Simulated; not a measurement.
**AlH₈NOSi₂: one molecule under many settings**

Aim: run AlH₈NOSi₂ under a spread of inputs, and see what each costs and gives.

Method: the settings change from run to run; program: unnamed code, Gaussian basis.

### 1 The geometry

The structure was relaxed beforehand with PBE0-D4 in a triple-zeta def2 set.

SMILES `[NH2][Al]([SiH3])[SiH2]O`, 13 atoms, charge 0, spin multiplicity 1.

Atoms are counted from 1 here; the program's logs count them from 0.

Bond lengths: N1–Al2 1.772 Å, N1–H6 1.008 Å, N1–H7 1.008 Å, Al2–Si3 2.457 Å, Al2–Si4 2.469 Å, Si3–H8 1.492 Å, Si3–H9 1.492 Å, Si3–H10 1.492 Å, Si4–O5 1.666 Å, Si4–H11 1.498 Å, Si4–H12 1.490 Å, O5–H13 0.958 Å. Angles: Al2–N1–H6 125.4°, Al2–N1–H7 124.4°, H6–N1–H7 110.2°, N1–Al2–Si3 117.1°, N1–Al2–Si4 115.2°, Si3–Al2–Si4 127.6°, Al2–Si3–H8 111.5°, Al2–Si3–H9 112.6°, Al2–Si3–H10 111.4°, H8–Si3–H9 107.2°, H8–Si3–H10 106.6°, H9–Si3–H10 107.2°, Al2–Si4–O5 112.4°, Al2–Si4–H11 111.4°, Al2–Si4–H12 111.7°, O5–Si4–H11 110.4°, O5–Si4–H12 104.5°, H11–Si4–H12 106.1° and more.

Geometry (Å):

```csv
atom,x (Å),y (Å),z (Å)
N1,0.3578,1.9955,-0.1315
Al2,0.2655,0.2465,0.1370
Si3,1.5570,-0.6689,2.0166
Si4,-1.1962,-0.9825,-1.4284
O5,-2.0987,0.0371,-2.3881
H6,0.9015,2.6421,0.4179
H7,-0.0892,2.4786,-0.8949
H8,2.5196,-1.7138,1.5604
H9,2.3458,0.3759,2.7328
H10,0.6682,-1.3189,3.0240
H11,-2.0894,-1.9411,-0.7027
H12,-0.4066,-1.8004,-2.3911
H13,-2.7148,0.6153,-1.9372
```

### 2 B2GP-PLYP/6-31G*

Options: coordinates scaled by 0.96, the search for lower states set to off.

File in.yaml:

```yaml
crystal:
  periodic: [false, false, false]
  atoms:
    - {symbol: N, position_ang: [0.343492, 1.915671, -0.126228]}
    - {symbol: Al, position_ang: [0.254857, 0.236614, 0.131526]}
    - {symbol: Si, position_ang: [1.494675, -0.642171, 1.935925]}
    - {symbol: Si, position_ang: [-1.148341, -0.943209, -1.371250]}
    - {symbol: O, position_ang: [-2.014775, 0.035659, -2.292588]}
    - {symbol: H, position_ang: [0.865468, 2.536388, 0.401138]}
    - {symbol: H, position_ang: [-0.085605, 2.379491, -0.859136]}
    - {symbol: H, position_ang: [2.418833, -1.645291, 1.497968]}
    - {symbol: H, position_ang: [2.251954, 0.360849, 2.623528]}
    - {symbol: H, position_ang: [0.641448, -1.266151, 2.903062]}
    - {symbol: H, position_ang: [-2.005814, -1.863458, -0.674567]}
    - {symbol: H, position_ang: [-0.390354, -1.728423, -2.295452]}
    - {symbol: H, position_ang: [-2.606253, 0.590720, -1.859718]}
basis:
  gaussian: {orbitals: "6-31G*"}
hamiltonian: {xc: {name: B2GP-PLYP}}
scf: {lower_state_search: off}
output: {forces: true}
```

On the command line:

```
$ dft run in.yaml --threads 4 --pin off --events-out ev --progress --plain --max-ram 10444MiB
```

The log of the run (excerpt; [...] marks lines left out):

```text
Functional definition: B2GP-PLYP
  name "B2GP-PLYP"
  cite "Karton, Tarnopolsky, Lamère, Schatz & Martin, J. Phys. Chem. A 112, 12868 (2008) doi:10.1021/jp801805p"
  cite "Becke, Phys. Rev. A 38, 3098 (1988) doi:10.1103/PhysRevA.38.3098"
  cite "Lee, Yang & Parr, Phys. Rev. B 37, 785 (1988) doi:10.1103/PhysRevB.37.785"
[...]
1013 factors; integrals over basis functions are off by at most 6.2e-4 eV
[...]
mean field -25993.79188459 eV, -955.2542325339 hartree, gradient 7.4e-6 eV, S^2 0.000000; 0 other end points of the search recorded, 0 dependent functions left out
17 core orbitals not correlated: weight in the atoms' cores, before any rotation towards them, 1.000 or more for the frozen orbitals, at most 0.000 for the correlated occupied ones
reference -25993.79202900 eV, -955.2542378407 hartree; 15, 15 occupied and 71, 71 virtual orbitals, 1013 factors
second order -17.39107051 eV of doubles, -0.00000000 eV of singles
[...]
Total energy: -26000.05281438 eV, -955.4843174598 hartree
Atom 0 at     0.343492     1.915671    -0.126228 Å, force    -0.078418    -0.022502     0.084283 eV/Å
Atom 1 at     0.254857     0.236614     0.131526 Å, force    -0.088468    -1.663841     0.249318 eV/Å
Atom 2 at     1.494675    -0.642171     1.935925 Å, force    -0.163634     0.117049    -0.251639 eV/Å
Atom 3 at    -1.148341    -0.943209    -1.371250 Å, force     1.129300    -1.017343     1.186314 eV/Å
Atom 4 at    -2.014775     0.035659    -2.292588 Å, force     0.029138     0.321890    -2.828289 eV/Å
Atom 5 at     0.865468     2.536388     0.401138 Å, force     1.261588     1.511472     1.279534 eV/Å
Atom 6 at    -0.085605     2.379491    -0.859136 Å, force    -1.032621     1.137936    -1.769263 eV/Å
Atom 7 at     2.418833    -1.645291     1.497968 Å, force     0.793180    -0.849950    -0.343135 eV/Å
Atom 8 at     2.251954     0.360849     2.623528 Å, force     0.648782     0.837557     0.593264 eV/Å
Atom 9 at     0.641448    -1.266151     2.903062 Å, force    -0.699062    -0.530943     0.835466 eV/Å
Atom 10 at    -2.005814    -1.863458    -0.674567 Å, force    -0.683810    -0.822123     0.605171 eV/Å
Atom 11 at    -0.390354    -1.728423    -2.295452 Å, force     0.671060    -0.708786    -0.739796 eV/Å
Atom 12 at    -2.606253     0.590720    -1.859718 Å, force    -1.787035     1.689584     1.098772 eV/Å
Dipole moment:    -0.130985     0.503446     0.108653 e Å
Checks for a lower state left out: starts, cluster_reference, orbital_swaps, neighbouring_geometries, increment
```

Run time: 4.8 s. Hardware: 4 threads of Arm Neoverse V2, shared host.

Largest force 2.847 eV/Å, dipole 2.55 D.

### 3 wB97X-V/aug-pcseg-2

Options: charge -1, multiplicity 2, the search for lower states set to full.

File in.yaml:

```yaml
crystal:
  periodic: [false, false, false]
  atoms:
    - {symbol: N, position_ang: [0.357804, 1.995491, -0.131488]}
    - {symbol: Al, position_ang: [0.265476, 0.246473, 0.137006]}
    - {symbol: Si, position_ang: [1.556954, -0.668929, 2.016589]}
    - {symbol: Si, position_ang: [-1.196188, -0.982509, -1.428386]}
    - {symbol: O, position_ang: [-2.098724, 0.037144, -2.388112]}
    - {symbol: H, position_ang: [0.901529, 2.642071, 0.417852]}
    - {symbol: H, position_ang: [-0.089172, 2.478637, -0.894933]}
    - {symbol: H, position_ang: [2.519617, -1.713844, 1.560383]}
    - {symbol: H, position_ang: [2.345786, 0.375885, 2.732841]}
    - {symbol: H, position_ang: [0.668174, -1.318908, 3.024023]}
    - {symbol: H, position_ang: [-2.089390, -1.941102, -0.702674]}
    - {symbol: H, position_ang: [-0.406619, -1.800440, -2.391095]}
    - {symbol: H, position_ang: [-2.714846, 0.615334, -1.937206]}
basis:
  gaussian: {orbitals: aug-pcseg-2}
total_charge: -1
magnetization: {spin_polarized: true, initial_magnetization: 1}
hamiltonian: {xc: {name: wB97X-V}}
scf: {lower_state_search: full}
```

Launched as before.

The log of the run (excerpt; [...] marks lines left out):

```text
Functional definition: wB97X-V
  name "wB97X-V"
  cite "Mardirossian & Head-Gordon, Phys. Chem. Chem. Phys. 16, 9904 (2014) doi:10.1039/C3CP54374A"
  cite "Becke, J. Chem. Phys. 107, 8554 (1997) doi:10.1063/1.475007"
  cite "Vydrov & Van Voorhis, J. Chem. Phys. 133, 244103 (2010) doi:10.1063/1.3521275"
[...]
      + integral(e_c_pw_opposite_spin*poly(b97_u_opposite, cos0, cos1)) + vv10(b, c)
1870 factors; their error is unknown
828 factors; integrals over basis functions are off by at most 2.5e-5 eV
[...]
mean field -26019.46566677 eV, -956.1977266264 hartree, gradient 1.5e-5 eV, S^2 0.754171; 8 other end points of the search recorded, 0 dependent functions left out
reference -26019.46567043 eV, -956.1977267611 hartree; 33, 32 occupied and 393, 394 virtual orbitals, 1870 factors
Total energy: -26019.46567043 eV, -956.1977267611 hartree
```

It took 4.8 min on 4 threads of Arm Neoverse V2, shared host; peak memory 4.6 GiB.

⟨S²⟩ 0.754.

### 4 SPW92/def2-SVPD

in.yaml: that of step 3 with these lines changed.

```diff
@@ -17,6 +17,4 @@
 basis:
-  gaussian: {orbitals: aug-pcseg-2}
-total_charge: -1
-magnetization: {spin_polarized: true, initial_magnetization: 1}
-hamiltonian: {xc: {name: wB97X-V}}
-scf: {lower_state_search: full}
+  gaussian: {orbitals: def2-SVPD}
+hamiltonian: {xc: {name: SPW92}}
+output: {forces: true}
```

Launched as before.

The log of the run (excerpt; [...] marks lines left out):

```text
Functional definition: SPW92
  name "SPW92"
  cite "Dirac, Proc. Camb. Phil. Soc. 26, 376 (1930) doi:10.1017/S0305004100016108"
  cite "Slater, Phys. Rev. 81, 385 (1951) doi:10.1103/PhysRev.81.385"
  cite "Perdew & Wang, Phys. Rev. B 45, 13244 (1992) doi:10.1103/PhysRevB.45.13244"
[...]
1557 factors; their error is unknown
[...]
mean field -25891.71025758 eV, -951.5028019344 hartree, gradient 6.3e-5 eV, S^2 0.000000; 0 other end points of the search recorded, 0 dependent functions left out
[...]
reference -25891.71032054 eV, -951.5028042484 hartree; 32, 32 occupied and 147, 147 virtual orbitals, 1557 factors
Total energy: -25891.71032054 eV, -951.5028042484 hartree
Atom 0 at     0.357804     1.995491    -0.131488 Å, force    -0.029846    -0.489525     0.083566 eV/Å
Atom 1 at     0.265476     0.246473     0.137006 Å, force    -0.019629    -0.432154     0.086427 eV/Å
[...]
Atom 3 at    -1.196188    -0.982509    -1.428386 Å, force     0.567107    -0.076543     0.582129 eV/Å
Atom 4 at    -2.098724     0.037144    -2.388112 Å, force     0.036586     0.026302    -0.712695 eV/Å
Atom 5 at     0.901529     2.642071     0.417852 Å, force     0.394270     0.438712     0.420120 eV/Å
Atom 6 at    -0.089172     2.478637    -0.894933 Å, force    -0.347580     0.324041    -0.554352 eV/Å
Atom 7 at     2.519617    -1.713844     1.560383 Å, force     0.183317    -0.204951    -0.092139 eV/Å
Atom 8 at     2.345786     0.375885     2.732841 Å, force     0.155266     0.209056     0.139975 eV/Å
Atom 9 at     0.668174    -1.318908     3.024023 Å, force    -0.174718    -0.127626     0.190921 eV/Å
Atom 10 at    -2.089390    -1.941102    -0.702674 Å, force    -0.185721    -0.196991     0.143447 eV/Å
Atom 11 at    -0.406619    -1.800440    -2.391095 Å, force     0.157392    -0.156990    -0.207140 eV/Å
Atom 12 at    -2.714846     0.615334    -1.937206 Å, force    -0.498890     0.487557     0.271678 eV/Å
Dipole moment:    -0.096098     0.402894     0.125111 e Å
```

Run time: 1.6 s. Hardware: 4 threads of Arm Neoverse V2, shared host.

Largest force 0.816 eV/Å, dipole 2.08 D.

### 5 CAM-B3LYP/pcseg-2

Set apart from the defaults: multiplicity 3, restricted open-shell orbitals, D3(BJ) with three-body dispersion.

in.yaml: that of step 4 with these lines changed.

```diff
@@ -17,4 +17,5 @@
 basis:
-  gaussian: {orbitals: def2-SVPD}
-hamiltonian: {xc: {name: SPW92}}
+  gaussian: {orbitals: pcseg-2}
+magnetization: {spin_polarized: false, initial_magnetization: 2}
+hamiltonian: {xc: {name: CAM-B3LYP}, dispersion: d3bjatm}
 output: {forces: true}
```

The command is unchanged.

The log of the run (excerpt; [...] marks lines left out):

```text
Functional definition: CAM-B3LYP
  name "CAM-B3LYP"
  cite "Yanai, Tew & Handy, Chem. Phys. Lett. 393, 51 (2004) doi:10.1016/j.cplett.2004.06.011"
  cite "Iikura, Tsuneda, Yanai & Hirao, J. Chem. Phys. 115, 3540 (2001) doi:10.1063/1.1383587"
  cite "Becke, Phys. Rev. A 38, 3098 (1988) doi:10.1103/PhysRevA.38.3098"
  cite "Lee, Yang & Parr, Phys. Rev. B 37, 785 (1988) doi:10.1103/PhysRevB.37.785"
  cite "Vosko, Wilk & Nusair, Can. J. Phys. 58, 1200 (1980) doi:10.1139/p80-159"
[...]
  # Exact exchange under (alpha + beta erf(omega r))/r, Becke's under what is left of 1/r.
[...]
1551 factors; their error is unknown
389 factors; integrals over basis functions are off by at most 1.5e-5 eV
[...]
mean field -26019.58712494 eV, -956.2021901318 hartree, gradient 1.5e-5 eV, S^2 2.000000; 8 other end points of the search recorded, 0 dependent functions left out
[...]
Atom 3 at    -1.196188    -0.982509    -1.428386 Å, force    -0.873118    -0.783443    -0.793452 eV/Å
Atom 4 at    -2.098724     0.037144    -2.388112 Å, force     0.817895    -0.298723     0.595966 eV/Å
Atom 5 at     0.901529     2.642071     0.417852 Å, force    -0.040712    -0.070252    -0.043498 eV/Å
Atom 6 at    -0.089172     2.478637    -0.894933 Å, force     0.101119     0.070695     0.087805 eV/Å
Atom 7 at     2.519617    -1.713844     1.560383 Å, force    -0.113506     0.165571     0.058811 eV/Å
Atom 8 at     2.345786     0.375885     2.732841 Å, force    -0.227430     0.090988    -0.331849 eV/Å
Atom 9 at     0.668174    -1.318908     3.024023 Å, force     0.106325     0.070456    -0.132439 eV/Å
Atom 10 at    -2.089390    -1.941102    -0.702674 Å, force     0.287703     0.227467     0.203881 eV/Å
Atom 11 at    -0.406619    -1.800440    -2.391095 Å, force    -0.064560     0.331731    -0.082317 eV/Å
Atom 12 at    -2.714846     0.615334    -1.937206 Å, force    -0.150546     0.058377     0.038868 eV/Å
Dipole moment:    -0.199621     0.089354     0.008427 e Å
```

Run time: 34 s. Hardware: 4 threads of Arm Neoverse V2, shared host; peak memory 1.4 GiB.

Largest force 1.416 eV/Å, dipole 1.05 D.

### 6 revPBE/6-31G*

Set apart from the defaults: atoms shaken by 0.15 Å, a point charge of 2.00 e beside it, D4 dispersion, high accuracy.

File in.yaml:

```yaml
crystal:
  periodic: [false, false, false]
  atoms:
    - {symbol: N, position_ang: [0.255089, 2.212903, -0.060944]}
    - {symbol: Al, position_ang: [0.418240, 0.012806, 0.288535]}
    - {symbol: Si, position_ang: [1.946007, -0.412074, 1.841544]}
    - {symbol: Si, position_ang: [-1.110216, -1.088544, -1.616187]}
    - {symbol: O, position_ang: [-2.050880, -0.089575, -2.455632]}
    - {symbol: H, position_ang: [1.096528, 2.328624, 0.107242]}
    - {symbol: H, position_ang: [-0.242320, 2.854295, -0.786034]}
    - {symbol: H, position_ang: [2.898255, -1.884205, 1.237264]}
    - {symbol: H, position_ang: [2.434883, 0.378062, 2.589152]}
    - {symbol: H, position_ang: [0.652152, -1.336466, 3.059957]}
    - {symbol: H, position_ang: [-1.866134, -1.903184, -0.685560]}
    - {symbol: H, position_ang: [-0.424986, -1.849654, -2.353588]}
    - {symbol: H, position_ang: [-2.764307, 0.637802, -2.073471]}
basis:
  gaussian: {orbitals: "6-31G*", point_charges: [{charge: 2.00, position_ang: [7.729, -0.874, 0.665]}]}
hamiltonian: {xc: {name: revPBE}, dispersion: d4}
accuracy: high
output: {forces: true}
```

Same command.

The log of the run (excerpt; [...] marks lines left out):

```text
Functional definition: revPBE
  name "revPBE"
  cite "Zhang & Yang, Phys. Rev. Lett. 80, 890 (1998) doi:10.1103/PhysRevLett.80.890"
  cite "Perdew, Burke & Ernzerhof, Phys. Rev. Lett. 77, 3865 (1996) doi:10.1103/PhysRevLett.77.3865"
[...]
2309 factors; integrals over basis functions are off by at most 9.7e-9 eV
[...]
mean field -26006.61607914 eV, -955.7255129911 hartree, gradient 9.6e-8 eV, S^2 0.000000; 0 other end points of the search recorded, 0 dependent functions left out
[...]
reference -26006.61608564 eV, -955.7255132298 hartree; 32, 32 occupied and 71, 71 virtual orbitals, 2309 factors
Total energy: -26007.41731123 eV, -955.7549577271 hartree
Atom 0 at     0.255089     2.212903    -0.060944 Å, force   -11.407158    -4.093271    -2.442131 eV/Å
Atom 1 at     0.418240     0.012806     0.288535 Å, force    -3.087028     3.444901    -3.998380 eV/Å
[...]
Atom 3 at    -1.110216    -1.088544    -1.616187 Å, force    -2.120443     3.459472     6.405769 eV/Å
Atom 4 at    -2.050880    -0.089575    -2.455632 Å, force    -3.276357     3.916157    -0.406109 eV/Å
Atom 5 at     1.096528     2.328624     0.107242 Å, force    10.916064     3.018756     1.893829 eV/Å
Atom 6 at    -0.242320     2.854295    -0.786034 Å, force     1.411531    -1.664416     1.561507 eV/Å
Atom 7 at     2.898255    -1.884205     1.237264 Å, force    -0.752981     2.009155     0.995783 eV/Å
Atom 8 at     2.434883     0.378062     2.589152 Å, force     5.141740     7.003851     6.889564 eV/Å
Atom 9 at     0.652152    -1.336466     3.059957 Å, force     1.896441     1.204629    -1.665404 eV/Å
Atom 10 at    -1.866134    -1.903184    -0.685560 Å, force    -0.756733    -0.831655     0.468228 eV/Å
Atom 11 at    -0.424986    -1.849654    -2.353588 Å, force     3.789059    -3.981542    -4.481379 eV/Å
Atom 12 at    -2.764307     0.637802    -2.073471 Å, force     2.671252    -2.748130    -1.027926 eV/Å
Dipole moment:    -0.642631     0.326191    -0.292830 e Å
```

Wall time 4.7 s (4 threads of Arm Neoverse V2, shared host); peak memory 0.3 GiB.

Largest force 12.363 eV/Å, dipole 3.74 D.

### 7 PBE0-DH/def2-SVPD

This run has atoms shaken by 0.03 Å, density fitting with cc-pVTZ-jkfit, the search for lower states set to off.

File in.yaml:

```yaml
crystal:
  periodic: [false, false, false]
  atoms:
    - {symbol: N, position_ang: [0.340014, 2.048677, -0.127637]}
    - {symbol: Al, position_ang: [0.246208, 0.236580, 0.111581]}
    - {symbol: Si, position_ang: [1.524380, -0.664151, 1.996764]}
    - {symbol: Si, position_ang: [-1.201658, -0.976079, -1.415730]}
    - {symbol: O, position_ang: [-2.166814, 0.017692, -2.394035]}
    - {symbol: H, position_ang: [0.861140, 2.598460, 0.386107]}
    - {symbol: H, position_ang: [-0.138783, 2.463936, -0.929982]}
    - {symbol: H, position_ang: [2.498362, -1.733799, 1.560286]}
    - {symbol: H, position_ang: [2.338691, 0.345409, 2.723930]}
    - {symbol: H, position_ang: [0.661814, -1.262981, 3.032508]}
    - {symbol: H, position_ang: [-2.053069, -1.937666, -0.675307]}
    - {symbol: H, position_ang: [-0.384869, -1.760618, -2.360418]}
    - {symbol: H, position_ang: [-2.728151, 0.613327, -1.922401]}
basis:
  gaussian: {orbitals: def2-SVPD, fitting: {mean_field: cc-pVTZ-jkfit}}
hamiltonian: {xc: {name: PBE0-DH}}
scf: {lower_state_search: off}
```

Same command.

The log of the run (excerpt; [...] marks lines left out):

```text
Functional definition: PBE0-DH
  name "PBE0-DH"
  cite "Brémond & Adamo, J. Chem. Phys. 135, 024106 (2011) doi:10.1063/1.3604569"
  cite "Perdew, Burke & Ernzerhof, Phys. Rev. Lett. 77, 3865 (1996) doi:10.1103/PhysRevLett.77.3865"
[...]
761 factors; integrals over basis functions are off by at most 1.5e-1 eV
[...]
mean field -25992.97246570 eV, -955.2241194449 hartree, gradient 2.2e-6 eV, S^2 0.000000; 0 other end points of the search recorded, 0 dependent functions left out
17 core orbitals not correlated: weight in the atoms' cores, before any rotation towards them, 1.000 or more for the frozen orbitals, at most 0.000 for the correlated occupied ones
reference -25992.97250166 eV, -955.2241207666 hartree; 15, 15 occupied and 147, 147 virtual orbitals, 761 factors
second order -22.36233992 eV of doubles, -0.00000000 eV of singles
Total energy: -25995.76779415 eV, -955.3268458709 hartree
Checks for a lower state left out: stability, starts, cluster_reference, orbital_swaps, neighbouring_geometries, increment
```

Wall time 1.9 s (4 threads of Arm Neoverse V2, shared host); peak memory 0.3 GiB.

### 8 PBE0-DH/aug-pcseg-2

Options: a point charge of -1.00 e beside it.

File in.yaml:

```yaml
crystal:
  periodic: [false, false, false]
  atoms:
    - {symbol: N, position_ang: [0.357804, 1.995491, -0.131488]}
    - {symbol: Al, position_ang: [0.265476, 0.246473, 0.137006]}
    - {symbol: Si, position_ang: [1.556954, -0.668929, 2.016589]}
    - {symbol: Si, position_ang: [-1.196188, -0.982509, -1.428386]}
    - {symbol: O, position_ang: [-2.098724, 0.037144, -2.388112]}
    - {symbol: H, position_ang: [0.901529, 2.642071, 0.417852]}
    - {symbol: H, position_ang: [-0.089172, 2.478637, -0.894933]}
    - {symbol: H, position_ang: [2.519617, -1.713844, 1.560383]}
    - {symbol: H, position_ang: [2.345786, 0.375885, 2.732841]}
    - {symbol: H, position_ang: [0.668174, -1.318908, 3.024023]}
    - {symbol: H, position_ang: [-2.089390, -1.941102, -0.702674]}
    - {symbol: H, position_ang: [-0.406619, -1.800440, -2.391095]}
    - {symbol: H, position_ang: [-2.714846, 0.615334, -1.937206]}
basis:
  gaussian: {orbitals: aug-pcseg-2, point_charges: [{charge: -1.00, position_ang: [5.629, -0.295, -0.909]}]}
hamiltonian: {xc: {name: PBE0-DH}}
output: {forces: true}
```

Same command.

The log of the run (excerpt; [...] marks lines left out):

```text
Functional definition: PBE0-DH
  name "PBE0-DH"
  cite "Brémond & Adamo, J. Chem. Phys. 135, 024106 (2011) doi:10.1063/1.3604569"
  cite "Perdew, Burke & Ernzerhof, Phys. Rev. Lett. 77, 3865 (1996) doi:10.1103/PhysRevLett.77.3865"
[...]
2613 factors; integrals over basis functions are off by at most 1.0e-3 eV
[...]
mean field -26005.37282254 eV, -955.6798241536 hartree, gradient 5.1e-6 eV, S^2 0.000000; 0 other end points of the search recorded, 0 dependent functions left out
17 core orbitals not correlated: weight in the atoms' cores, before any rotation towards them, 1.000 or more for the frozen orbitals, at most 0.000 for the correlated occupied ones
reference -26005.37286914 eV, -955.6798258661 hartree; 15, 15 occupied and 394, 394 virtual orbitals, 2613 factors
second order -26.17569488 eV of doubles, -0.00000000 eV of singles
[...]
Atom 3 at    -1.196188    -0.982509    -1.428386 Å, force     0.175963    -0.006876     0.012018 eV/Å
Atom 4 at    -2.098724     0.037144    -2.388112 Å, force    -0.359814     0.140505     0.134224 eV/Å
Atom 5 at     0.901529     2.642071     0.417852 Å, force    -0.031254    -0.169659    -0.152048 eV/Å
Atom 6 at    -0.089172     2.478637    -0.894933 Å, force     0.144721    -0.083161     0.144493 eV/Å
Atom 7 at     2.519617    -1.713844     1.560383 Å, force    -0.169371     0.112283     0.039065 eV/Å
Atom 8 at     2.345786     0.375885     2.732841 Å, force    -0.151401    -0.053850    -0.040597 eV/Å
Atom 9 at     0.668174    -1.318908     3.024023 Å, force    -0.026401     0.041183     0.011080 eV/Å
Atom 10 at    -2.089390    -1.941102    -0.702674 Å, force    -0.023226     0.037165    -0.083583 eV/Å
Atom 11 at    -0.406619    -1.800440    -2.391095 Å, force    -0.115738     0.051224     0.066619 eV/Å
Atom 12 at    -2.714846     0.615334    -1.937206 Å, force     0.274942    -0.206708    -0.156622 eV/Å
Dipole moment:     0.265193     0.375282     0.077165 e Å
```

Wall time 71 s (4 threads of Arm Neoverse V2, shared host); peak memory 2.6 GiB.

Largest force 0.409 eV/Å, dipole 2.24 D.

(Part 1 of 2 ends here.)
